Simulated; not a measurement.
# SnC2S2N2: turned molecular ions

Aim: for SnC2S2N2, turn its molecular ions at random and compare the relaxed cells.

Method: DFT PBE+D3(BJ), scalar-relativistic, plane waves, PAW.

3 further runs of the same task are left out: 1 that didn't finish, 2 set aside as unsound or not needed.

## Step 1: The system as given

It takes space group P-1 (No. 2, triclinic). The conventional cell has a = 4.894 Å, b = 5.752 Å, c = 10.300 Å, α = 99.86°, β = 97.00°, γ = 92.72°. Around Sn (site symmetry 1) lie 2 N at 2.21 to 2.29 Å. Around C (site symmetry 1) lie 1 N at 1.18 Å. S (site symmetry 1) has 1 C at 1.63 Å as nearest neighbours. Around S (site symmetry 1) lie 1 C at 1.62 Å. N (site symmetry 1) is surrounded by 1 C at 1.18 Å.

Structure file:

```cif
data_structure
_symmetry_space_group_name_H-M 'P 1'
_symmetry_Int_Tables_number 1
_cell_length_a 4.8940
_cell_length_b 5.7523
_cell_length_c 10.2997
_cell_angle_alpha 99.857
_cell_angle_beta 97.003
_cell_angle_gamma 92.723
_cell_volume 282.85
loop_
_atom_site_label
_atom_site_type_symbol
_atom_site_fract_x
_atom_site_fract_y
_atom_site_fract_z
_atom_site_occupancy
Sn1 Sn 0.17574 0.19311 0.74497 1
Sn2 Sn 0.82426 0.80689 0.25503 1
C1 C 0.81139 0.60435 0.62724 1
C2 C 0.18861 0.39565 0.37276 1
C3 C 0.20678 0.74978 0.99938 1
C4 C 0.79322 0.25022 0.00062 1
S1 S 0.73322 0.86160 0.59353 1
S2 S 0.26678 0.13840 0.40647 1
S3 S 0.38696 0.72001 0.87605 1
S4 S 0.61304 0.27999 0.12395 1
N1 N 0.08397 0.77467 0.09215 1
N2 N 0.91603 0.22533 0.90785 1
N3 N 0.85719 0.41470 0.65054 1
N4 N 0.14281 0.58530 0.34946 1
```

It is the result of an earlier relaxation at this level (volume 20.20 Å³/atom; gap on the mesh: 2.43 eV).

Reference energy of this cell: -18196.6161 eV (14 atoms, 6×4×4 mesh, zero smearing).

## Step 2: Case: one molecular ion turned at random

The turn is drawn at random, with no contact under 1.9 Å.

The cell holds 2 Sn, 4 C, 4 S, 4 N: a = 4.894 Å, b = 5.752 Å, c = 10.300 Å, α = 99.86°, β = 97.00°, γ = 92.72°.

## Step 3: A first look at the start

The input, input.yaml:

```yaml
crystal:
  lattice:
    - [4.8939114938, 0.0231265098, -0.0049018676]
    - [-0.3004188325, 5.7442769066, 0.048341172]
    - [-1.2366729733, -1.9148873979, 10.0443092769]
  atoms:
    - { symbol: Sn, position: [0.1757424443, 0.1931068484, 0.7449705654] }
    - { symbol: Sn, position: [0.8242575557, 0.8068931516, 0.2550294346] }
    - { symbol: C, position: [0.8191091182, 0.639911879, 0.6163579783] }
    - { symbol: C, position: [0.1886107179, 0.3956481428, 0.3727590483] }
    - { symbol: C, position: [0.2067762218, 0.7497849851, -0.0006215239] }
    - { symbol: C, position: [0.7932237782, 0.2502150149, 1.0006215239] }
    - { symbol: S, position: [0.6005317949, 0.5287300269, 0.7004515655] }
    - { symbol: S, position: [0.2667792483, 0.1383957767, 0.406473984] }
    - { symbol: S, position: [0.3869566994, 0.7200100307, 0.8760464414] }
    - { symbol: S, position: [0.6130433006, 0.2799899693, 0.1239535586] }
    - { symbol: "N", position: [0.0839661273, 0.77466961, 0.0921488195] }
    - { symbol: "N", position: [0.9160338727, 0.22533039, 0.9078511805] }
    - { symbol: "N", position: [0.9821561893, 0.712012935, 0.554495306] }
    - { symbol: "N", position: [0.1428129314, 0.5853012396, 0.3494621179] }
basis:
  ecutwfc: 420
kpoints:
  mp_grid: { grid: [4, 4, 2] }
hamiltonian:
  xc: pbe
  dispersion: d3bj
scf:
  occupations: { method: gaussian, width: 0.1 }
output:
  forces: true
  stress: true
  eigenvalues: true
```

Launch:

```
$ dft run input.yaml --threads 2 --pin off --max-ram 5120MiB --backend cpu --events-out ev --progress --plain --runs-dir out
```

Log (excerpt; [...] marks lines left out):

```text
[...]
SCF converged after 9 iterations
Free energy (F): -18193.949640 eV
[...]
E sigma→0 (E₀):  -18193.949640 eV
Fermi energy:    4.097572 eV
[...]
--- Forces (eV/Å), atoms counted from 1 ---
  atom   1  Sn    -0.46813686    -0.34728196    -0.00937487
  atom   2  Sn     0.21185695    -0.07062900     0.30246858
  atom   3  C      0.12780854    -0.48180872    -0.66988902
  atom   4  C      0.18952449     0.36835033    -0.52606581
  atom   5  C     -1.24015228     0.39059449     1.24025086
  atom   6  C     -0.30649800    -0.04640464     0.44904770
  atom   7  S      1.70261859    -0.52792492    -1.47968627
  atom   8  S     -0.16032900    -0.22912460     0.15426323
[...]
--- Stress (GPa, compression-positive) ---
        2.815313       0.497223      -4.296988
        0.497221      -0.656981       0.402912
       -4.296988       0.402912       4.597629
  P = ⅓ Tr σ = 2.2520 GPa (22.520 kbar)
--- Band table (eV; the first three rows and the last of 20) ---
[...]
```

Wall time 15 s (2 threads of Arm Neoverse V1, shared host); peak memory 0.61 GiB.

The probe gives pressure 2.3 GPa, largest force 2.32 eV/Å, gap on this mesh 1.24 eV. With stress or forces this large, a rough relaxation on a coarse mesh goes ahead of the careful one.

## Step 4: Coarse relaxation

Edit input.yaml of step 3 so:

```diff
@@ -33 +33,6 @@
   eigenvalues: true
+relax:
+  adjacent_minimum: "off"
+  f_tol: 0.052
+  max_steps: 70
+  cell: { stress_tol: 0.4 }
```

Launch:

```
$ dft run input.yaml --threads 2 --pin off --max-ram 5120MiB --backend cpu --events-out ev --progress --plain --runs-dir out
```

Log (excerpt; [...] marks lines left out):

```text
Warning: RAYON_NUM_THREADS=2 ignored (pool sized by the plan → 2); use --threads N
[...]
Pseudopotentials: kind: paw
Pseudopotential: Sn, paw, valence charge 14, recommended cutoff 420 eV (normal), Sn.paw
Pseudopotential: C, paw, valence charge 4, recommended cutoff 420 eV (normal), C.paw
Pseudopotential: S, paw, valence charge 6, recommended cutoff 420 eV (normal), S.paw
Pseudopotential: N, paw, valence charge 5, recommended cutoff 420 eV (normal), N.paw
Functional definition: PBE
[...]
Crystal: 14 atoms, lattice volume = 282.849 Å³
[...]
WARN: dispersion: an atom stands within reach of a switch of its C6 between two reference coordination numbers of its element: through that C6 alone, e_disp changes by 0.025 eV or more while the distances to its neighbours run over a stretch of 0.05 Å that contains this geometry (sites [...]
relax step   9: F+E_penalty+E_count = -18196.48669290 eV  Δ(F+E_penalty+E_count) = -6.355e-2 eV  max|allowed force component| = 1.908e-1 eV/Å  Δτ_max = 0.2000 Å  P = -0.047 GPa  Ω = 285.862 Å³  energy of the carried Pulay correction = -4.105e-3 eV  (8 SCF iters, dr2 threshold 1.40e-6 eV, accepted)
relax step  10: F+E_penalty+E_count = -18196.52178071 eV  Δ(F+E_penalty+E_count) = -3.509e-2 eV  max|allowed force component| = 1.817e-1 eV/Å  Δτ_max = 0.2000 Å  P = -0.081 GPa  Ω = 285.274 Å³  energy of the carried Pulay correction = -3.307e-3 eV  (8 SCF iters, dr2 threshold 1.40e-6 eV, accepted)
```

## Step 5: The output, continued: one molecular ion turned at random, relaxed

The log, continued:

```text
relax step  11: F+E_penalty+E_count = -18196.36159405 eV  Δ(F+E_penalty+E_count) = +1.602e-1 eV  max|allowed force component| = 4.122e0 eV/Å  Δτ_max = 0.0849 Å  P = +1.703 GPa  Ω = 285.545 Å³  energy of the carried Pulay correction = -3.675e-3 eV  (8 SCF iters, dr2 threshold 1.40e-6 eV, rejected (line search))
relax step  12: F+E_penalty+E_count = -18196.52806752 eV  Δ(F+E_penalty+E_count) = -6.287e-3 eV  max|allowed force component| = 1.536e-1 eV/Å  Δτ_max = 0.0424 Å  P = -0.024 GPa  Ω = 284.876 Å³  energy of the carried Pulay correction = -2.767e-3 eV  (11 SCF iters, accepted)
relax step  13: F+E_penalty+E_count = -18196.53459736 eV  Δ(F+E_penalty+E_count) = -6.530e-3 eV  max|allowed force component| = 2.527e-1 eV/Å  Δτ_max = 0.0954 Å  P = -0.124 GPa  Ω = 285.174 Å³  energy of the carried Pulay correction = -3.171e-3 eV  (7 SCF iters, dr2 threshold 1.40e-6 eV, accepted)
relax step  14: F+E_penalty+E_count = -18196.53687770 eV  Δ(F+E_penalty+E_count) = -2.280e-3 eV  max|allowed force component| = 5.543e-1 eV/Å  Δτ_max = 0.1064 Å  P = -0.164 GPa  Ω = 285.030 Å³  energy of the carried Pulay correction = -2.976e-3 eV  (8 SCF iters, dr2 threshold 1.40e-6 eV, accepted)
relax step  15: F+E_penalty+E_count = -18196.54146813 eV  Δ(F+E_penalty+E_count) = -4.590e-3 eV  max|allowed force component| = 9.612e-2 eV/Å  Δτ_max = 0.0401 Å  P = +0.016 GPa  Ω = 284.712 Å³  energy of the carried Pulay correction = -2.543e-3 eV  (7 SCF iters, dr2 threshold 1.40e-6 eV, accepted)
relax step  16: F+E_penalty+E_count = -18196.54143631 eV  Δ(F+E_penalty+E_count) = +3.182e-5 eV  max|allowed force component| = 2.780e-1 eV/Å  Δτ_max = 0.1032 Å  P = -0.164 GPa  Ω = 285.489 Å³  energy of the carried Pulay correction = -3.598e-3 eV  (8 SCF iters, dr2 threshold 5.77e-7 eV, accepted)
relax step  17: F+E_penalty+E_count = -18196.54822250 eV  Δ(F+E_penalty+E_count) = -6.786e-3 eV  max|allowed force component| = 3.430e-1 eV/Å  Δτ_max = 0.0422 Å  P = -0.252 GPa  Ω = 284.180 Å³  energy of the carried Pulay correction = -1.819e-3 eV  (7 SCF iters, dr2 threshold 1.40e-6 eV, accepted)
relax step  18: F+E_penalty+E_count = -18196.55300813 eV  Δ(F+E_penalty+E_count) = -4.786e-3 eV  max|allowed force component| = 6.789e-2 eV/Å  Δτ_max = 0.0910 Å  P = +0.097 GPa  Ω = 283.171 Å³  energy of the carried Pulay correction = -4.412e-4 eV  (8 SCF iters, dr2 threshold 1.40e-6 eV, accepted)
relax step  19: F+E_penalty+E_count = -18196.55260477 eV  Δ(F+E_penalty+E_count) = +4.034e-4 eV  max|allowed force component| = 5.829e-1 eV/Å  Δτ_max = 0.0635 Å  P = -0.197 GPa  Ω = 283.357 Å³  energy of the carried Pulay correction = -6.952e-4 eV  (8 SCF iters, dr2 threshold 2.88e-7 eV, rejected (line search))
relax step  20: F+E_penalty+E_count = -18196.55441442 eV  Δ(F+E_penalty+E_count) = -1.406e-3 eV  max|allowed force component| = 8.228e-2 eV/Å  Δτ_max = 0.0312 Å  P = +0.025 GPa  Ω = 283.596 Å³  energy of the carried Pulay correction = -1.022e-3 eV  (9 SCF iters, accepted)
relax step  21: F+E_penalty+E_count = -18196.55617085 eV  Δ(F+E_penalty+E_count) = -1.756e-3 eV  max|allowed force component| = 8.200e-2 eV/Å  Δτ_max = 0.0452 Å  P = +0.034 GPa  Ω = 282.993 Å³  energy of the carried Pulay correction = -1.964e-4 eV  (8 SCF iters, dr2 threshold 4.23e-7 eV, accepted)
relax step  22: F+E_penalty+E_count = -18196.55460609 eV  Δ(F+E_penalty+E_count) = +1.565e-3 eV  max|allowed force component| = 5.859e-1 eV/Å  Δτ_max = 0.1336 Å  P = -0.165 GPa  Ω = 281.861 Å³  energy of the carried Pulay correction = +1.355e-3 eV  (9 SCF iters, dr2 threshold 4.20e-7 eV, rejected (line search))
relax step  23: F+E_penalty+E_count = -18196.55679969 eV  Δ(F+E_penalty+E_count) = -6.288e-4 eV  max|allowed force component| = 4.439e-2 eV/Å  Δτ_max = 0.0317 Å  P = +0.001 GPa  Ω = 283.137 Å³  energy of the carried Pulay correction = -3.933e-4 eV  (11 SCF iters, accepted)
Initial wavefunctions: pseudopotential atomic-orbital guess (no wavefunctions were taken with the density)
iter 1 solved again at ethr=5.42e-7 eV; its pass at ethr=3.10e-3 eV (dr2=4.77e-4 eV) is discarded
SCF iter   1: F=—  HF=-18196.580889 eV  |F-HF|=—  |Δ(HF+E_count)|=         —  Δρ=3.70e-4  dr2=4.42e-5  ethr=5.42e-7  ⟨swp⟩=3.0  Hψ=7911  notcnv=0
preconditioner: auto → Resta (q_TF=auto, 2.245 Å⁻¹)  ε∞=3.1  [insulator: Δε(μ)=2.671 eV  Ē_g=14.306 eV  σ=0.100 eV  W_gap=1.00  n_scr=54 (ndim 8)  ℏωp=20.7 eV  f_vac=0.049  D(μ)=0.00/eV (n_scr^D=0)  ε∞_Penn≈3.1]
SCF iter   2: F=—  HF=-18196.581210 eV  |F-HF|=—  |Δ(HF+E_count)|=   3.21e-4  Δρ=1.92e-4  dr2=1.19e-5  ethr=5.02e-8  ⟨swp⟩=2.5  Hψ=1872  notcnv=0
SCF iter   3: F=—  HF=-18196.581300 eV  |F-HF|=—  |Δ(HF+E_count)|=   8.94e-5  Δρ=5.24e-5  dr2=6.62e-6  ethr=1.35e-8  ⟨swp⟩=2.0  Hψ=1840  notcnv=0
SCF iter   4: F=—  HF=-18196.581350 eV  |F-HF|=—  |Δ(HF+E_count)|=   4.98e-5  Δρ=7.29e-6  dr2=6.74e-8  ethr=7.52e-9  ⟨swp⟩=2.0  Hψ=1833  notcnv=0
SCF iter   5: F=-18196.581350 eV  HF=-18196.581350 eV  |F-HF|=8.42e-9  |Δ(HF+E_count)|=   6.77e-8  Δρ=2.19e-6  dr2=6.83e-9  ethr=1.02e-11  ⟨swp⟩=7.9  Hψ=5097  notcnv=0
WARN: dispersion: an atom stands within reach of a switch of its C6 between two reference coordination numbers of its element: through that C6 alone, e_disp changes by 0.025 eV or more while the distances to its neighbours run over a stretch of 0.05 Å that contains this geometry (sites counted from 0 in the run's list of atoms or, in a supercell that it derives, in that cell's: here a list of 14) — site 0 (Sn): coordination number 3.372 (about 3.12 to 3.62 with every neighbour 0.05 Å farther or nearer), switch near 3.419 between the references 2.926 (weight 0.59) and 3.912 (weight 0.41), e_disp changing by some 0.03 eV; site 1 (Sn): coordination number 3.318 (about 3.08 to 3.56 with every neighbour 0.05 Å farther or nearer), switch near 3.419 between the references 2.926 (weight 0.69) and 3.912 (weight 0.31), e_disp changing by some 0.03 eV; some 0.05 eV in sum. This is how the published method behaves, and the energy and the forces stay consistent. Where you compare this geometry's total energy with another's, compare their components.e_disp too, and, where the geometries are yours to choose, keep both on one side of the switch, which a site's coordination number tells: a relaxation that ends in reach of it can search the other side under relax.adjacent_minimum: search, except where no move that the cell, the constraints and the symmetry allow carries the atom there
SCF 24 converged in 5 iterations: F = -18196.581350 eV  dr2 = 6.83e-9
relax step  24: F+E_penalty+E_count = -18196.58134976 eV  Δ(F+E_penalty+E_count) = -2.455e-2 eV  max|allowed force component| = 4.551e-2 eV/Å  Δτ_max = 0.0000 Å  P = +0.101 GPa  Ω = 283.137 Å³  stress off target by 3.67e-1 GPa  SCF on the basis re-selected at this cell (its energy is not comparable with the rows above)  (5 SCF iters)
basis re-selected at this cell: Δ(F+E_penalty+E_count) = -2.455e-2 eV, ΔP = +0.100 GPa vs the last step (what re-selecting the basis moved, of the pressure what is left beyond the Pulay correction that the steps carried, after the strain that the cell walked since its last selection, with what the two solves' SCF thresholds leave and, on support functions, any second-order correction that the steps lacked; it is no measure of the basis error at this ecutwfc). This SCF's stress stands 3.67e-1 GPa from its target on what of the cell is left free (relax.cell.stress_tol is 4.00e-1 GPa) and its largest allowed force component is 4.55e-2 eV/Å (relax.f_tol is 5.20e-2 eV/Å): within both
SCF converged after 5 iterations
Free energy (F): -18196.581350 eV
Harris-Foulkes:  -18196.581350 eV  (|F-HF|=8.42e-9)
Internal energy: -18196.581350 eV  (E = F + TS)
E sigma→0 (E₀):  -18196.581350 eV
Fermi energy:    4.454263 eV
--- Per-component energies (eV) ---
  E_band       = -589.981402
  E_kinetic    = 1659.992144
  E_local      = -5288.015233  (includes V_loc(G=0)·N_el)
  E_nonlocal   = 349.462204
  E_hartree    = 2289.247609
  E_xc         = -1573.083301
  E_vxc        = -1065.759130  (∫ρ·V_xc dr)
  E_paw        = -11574.750615  (= ΣΔE_a)
  E_vpaw       = -824.157518  (= ΣTr[D̂ρ^β])
  E_aug_tail   = 0.000430  (compensation charges beyond the density's cutoff)
  E_ewald      = -4056.980593
  E_disp       = -2.453995  (pairwise vdW)
  E_smearing   = -0.000000  (= −TS)
  E_closure    = 0.000000  (closes the sum)
  Σ components = -18196.581350   (vs F -18196.581350, Δ=0.00e0)
--- Forces (eV/Å), atoms counted from 1 ---
  atom   1  Sn    -0.00280175    -0.01006060     0.00424232
  atom   2  Sn     0.00197007    -0.00657389     0.00534107
  atom   3  C     -0.00293206     0.04551194     0.03147321
  atom   4  C      0.01224763    -0.02686850     0.02151866
  atom   5  C     -0.00419883    -0.00407194     0.00872308
  atom   6  C      0.00604687     0.00827702    -0.00779397
  atom   7  S     -0.01347191    -0.04489006    -0.03195533
  atom   8  S     -0.00627716     0.02575860    -0.00968622
  atom   9  S      0.00801234    -0.00218804     0.00379015
  atom  10  S     -0.00804034     0.00170209     0.00397755
  atom  11  N     -0.00013733    -0.00480386    -0.00027568
  atom  12  N      0.00421381     0.00156250    -0.00905006
  atom  13  N     -0.00069141     0.00492047    -0.00428827
  atom  14  N      0.00605439     0.01175978    -0.01599407
  max |Σ_I F_I| component: 3.55e-5 eV/Å
--- Stress (GPa, compression-positive) ---
        0.047275       0.047550       0.051683
        0.047551       0.071276       0.217786
        0.051683       0.217786       0.183216
  P = ⅓ Tr σ = 0.1006 GPa (1.006 kbar)
--- Band table (eV; the first three rows and the last of 20) ---
  k-point 0: bands = ["-17.6501", "-17.6413", "-17.6282", "-17.6108", "-17.6028", "-17.5895", "-17.5653", "-17.5459", "-17.5351", "-17.5149", "-14.6343", "-14.5094", "-14.4767", "-14.3170", "-10.7767", "-10.6834", "-10.6479", "-10.6181", "-5.4038", "-5.2709", "-3.6140", "-3.5215", "-2.9434", "-2.3279", "-2.0305", "-1.8170", "-1.6538", "-1.3405", "-1.1602", "-1.0273", "-0.9604", "-0.8884", "-0.6358", "-0.3350", "0.4081", "0.6375", "1.0180", "1.3991", "1.9190", "2.0789", "2.1013", "2.1426", "2.5048", "2.6303", "5.9238", "5.9904", "6.0530", "6.8382", "6.8891", "6.9907", "7.3696", "7.4423", "7.7187", "8.1542", "8.3299", "8.7208", "8.8295", "9.0059"]
  k-point 1: bands = ["-17.6501", "-17.6413", "-17.6282", "-17.6108", "-17.6028", "-17.5895", "-17.5653", "-17.5459", "-17.5351", "-17.5149", "-14.6194", "-14.5514", "-14.4475", "-14.3191", "-10.7771", "-10.6821", "-10.6473", "-10.6195", "-5.4236", "-5.2562", "-3.5632", "-3.5380", "-2.9690", "-2.3133", "-2.0201", "-1.8030", "-1.7474", "-1.2559", "-1.2334", "-0.9842", "-0.9285", "-0.8899", "-0.6870", "-0.3424", "0.2789", "0.7457", "1.1899", "1.3198", "1.9566", "2.0493", "2.1057", "2.3472", "2.3734", "2.4713", "5.8824", "5.9581", "6.2649", "6.8018", "6.8653", "7.0689", "7.3926", "7.4371", "7.4916", "7.9147", "8.2936", "8.7309", "8.8693", "9.3847"]
  k-point 2: bands = ["-17.6503", "-17.6417", "-17.6280", "-17.6112", "-17.6027", "-17.5895", "-17.5653", "-17.5459", "-17.5351", "-17.5149", "-14.5986", "-14.5061", "-14.4603", "-14.3512", "-10.8285", "-10.7357", "-10.6394", "-10.6151", "-5.2621", "-5.1228", "-3.4915", "-3.4795", "-2.9262", "-2.5217", "-1.9890", "-1.9060", "-1.7165", "-1.3839", "-1.2097", "-1.1791", "-1.0201", "-0.8968", "-0.7238", "-0.5988", "0.4174", "0.4767", "1.4975", "1.5824", "1.7870", "1.9213", "2.1594", "2.1914", "2.5568", "2.7682", "5.8671", "6.1945", "6.5672", "6.7756", "6.9826", "7.1098", "7.4314", "7.4684", "7.8428", "8.1977", "8.2984", "8.4246", "8.9680", "9.2265"]
  k-point 19: bands = ["-17.6514", "-17.6443", "-17.6277", "-17.6123", "-17.6038", "-17.5906", "-17.5641", "-17.5450", "-17.5349", "-17.5131", "-14.5179", "-14.5106", "-14.4099", "-14.3982", "-10.8292", "-10.8039", "-10.6433", "-10.6325", "-5.0443", "-4.9682", "-3.2540", "-3.1812", "-3.0153", "-2.9722", "-2.3088", "-2.2920", "-1.8428", "-1.7297", "-1.3045", "-1.1976", "-1.0959", "-1.0088", "-0.5655", "-0.5463", "-0.3224", "-0.2789", "1.7250", "1.8286", "1.9880", "2.1686", "2.4219", "2.4542", "3.0748", "3.0795", "5.8552", "5.9046", "6.9255", "7.1853", "7.3820", "7.4489", "7.4993", "7.7214", "8.1337", "8.2915", "8.3363", "8.4123", "9.2197", "9.2832"]
--- Relaxed structure (23 steps of the walk, 20 accepted, 1 SCFs on fresh bases) ---
  F+E_penalty+E_count = -18196.58134976 eV   max|allowed force component| = 4.551e-2 eV/Å   (the final SCF, on the basis selected at the relaxed cell)
  cell:  # Å, volume = 283.1365 Å³
    - [4.881057693194893, 0.14366354655268257, -0.006929408789590858]
    - [-0.1574652747160764, 5.669559737054603, 0.39769485560525586]
    - [-1.2875013701657438, -1.3133098735392863, 10.135472184930824]
  atoms:
    - { symbol: Sn, position: [0.1715571185301113, 0.2166612622168163, 0.7470641987216452] }
    - { symbol: Sn, position: [0.8282879802523434, 0.7354660706064812, 0.2519419239108003] }
    - { symbol: C, position: [0.8057955240460539, 0.745375699127047, 0.634695252992728] }
    - { symbol: C, position: [0.20047309327006863, 0.2928458023255627, 0.3645915842617579] }
    - { symbol: C, position: [0.20128815031259928, 0.7622361515104731, -0.0008667819094855395] }
    - { symbol: C, position: [0.7929542785647719, 0.26185431717959257, 1.0014598737130909] }
    - { symbol: S, position: [0.7422623533487844, 0.4724317760222227, 0.5855131758639338] }
    - { symbol: S, position: [0.2631612586940689, 0.03291782218072925, 0.4189882500644928] }
    - { symbol: S, position: [0.38712918295976007, 0.751943994069538, 0.8794257778871225] }
    - { symbol: S, position: [0.607906769301311, 0.26845573171692205, 0.12175264592434212] }
    - { symbol: N, position: [0.07436096684205262, 0.7706399780029537, 0.08942215858918542] }
    - { symbol: N, position: [0.9186708107406029, 0.2588079180402974, 0.9109876794213122] }
    - { symbol: N, position: [0.8404618748466121, 0.9462437003090882, 0.6695481673231205] }
    - { symbol: N, position: [0.16569063829085978, 0.48411977669227585, 0.3254760932359528] }
```

Run time: 7.4 min. Hardware: 2 threads of Arm Neoverse V1, shared host; peak memory 0.71 GiB.

Relaxation path:

```tsv
step	energy from step 1 (eV/cell)	largest force component (eV/Å)	pressure (GPa)	volume (Å³)
1	0.0000	1.7026	2.25	282.85
2	-1.0667	1.4597	0.53	285.60
3	-1.6540	1.2306	-0.67	286.30
4	-1.9737	1.2670	-0.43	284.37
5	-2.1553	0.5691	-0.21	289.26
6	-2.2632	0.4015	-0.31	291.29
7	-2.3845	0.3273	-0.12	288.54
8	-2.4735	0.5385	-0.20	287.61
9	-2.5371	0.1908	-0.05	285.86
10	-2.5721	0.1817	-0.08	285.27
11x	-2.4120	4.1222	1.70	285.55
12	-2.5784	0.1536	-0.02	284.88
13	-2.5850	0.2527	-0.12	285.17
14	-2.5872	0.5543	-0.16	285.03
15	-2.5918	0.0961	0.02	284.71
16	-2.5918	0.2780	-0.16	285.49
17	-2.5986	0.3430	-0.25	284.18
18	-2.6034	0.0679	0.10	283.17
19x	-2.6030	0.5829	-0.20	283.36
20	-2.6048	0.0823	0.03	283.60
21	-2.6065	0.0820	0.03	282.99
22x	-2.6050	0.5859	-0.16	281.86
23	-2.6072	0.0444	0.00	283.14
24	-2.6317	0.0455	0.10	283.14
```

Step 1 is the start. Step 24 repeats the geometry before on a plane-wave basis chosen anew for that cell, so the energy can jump there without any move; the table keeps such jumps. 3 steps were tried and not accepted (marked x).

| input's cell | before | after | change |
| --- | --- | --- | --- |
| a (Å) | 4.894 | 4.883 | -0.2 % |
| b (Å) | 5.752 | 5.686 | -1.2 % |
| c (Å) | 10.300 | 10.301 | +0.0 % |
| α (°) | 99.86 | 93.14 | -6.71° |
| β (°) | 97.00 | 97.47 | +0.47° |
| γ (°) | 92.72 | 89.91 | -2.81° |
| volume (Å³/atom) | 20.20 | 20.22 | +0.1 % |

The atom that moved most is N13, by 1.92 Å, apart from the change of the cell.

(Continued in part 2 of 2.)
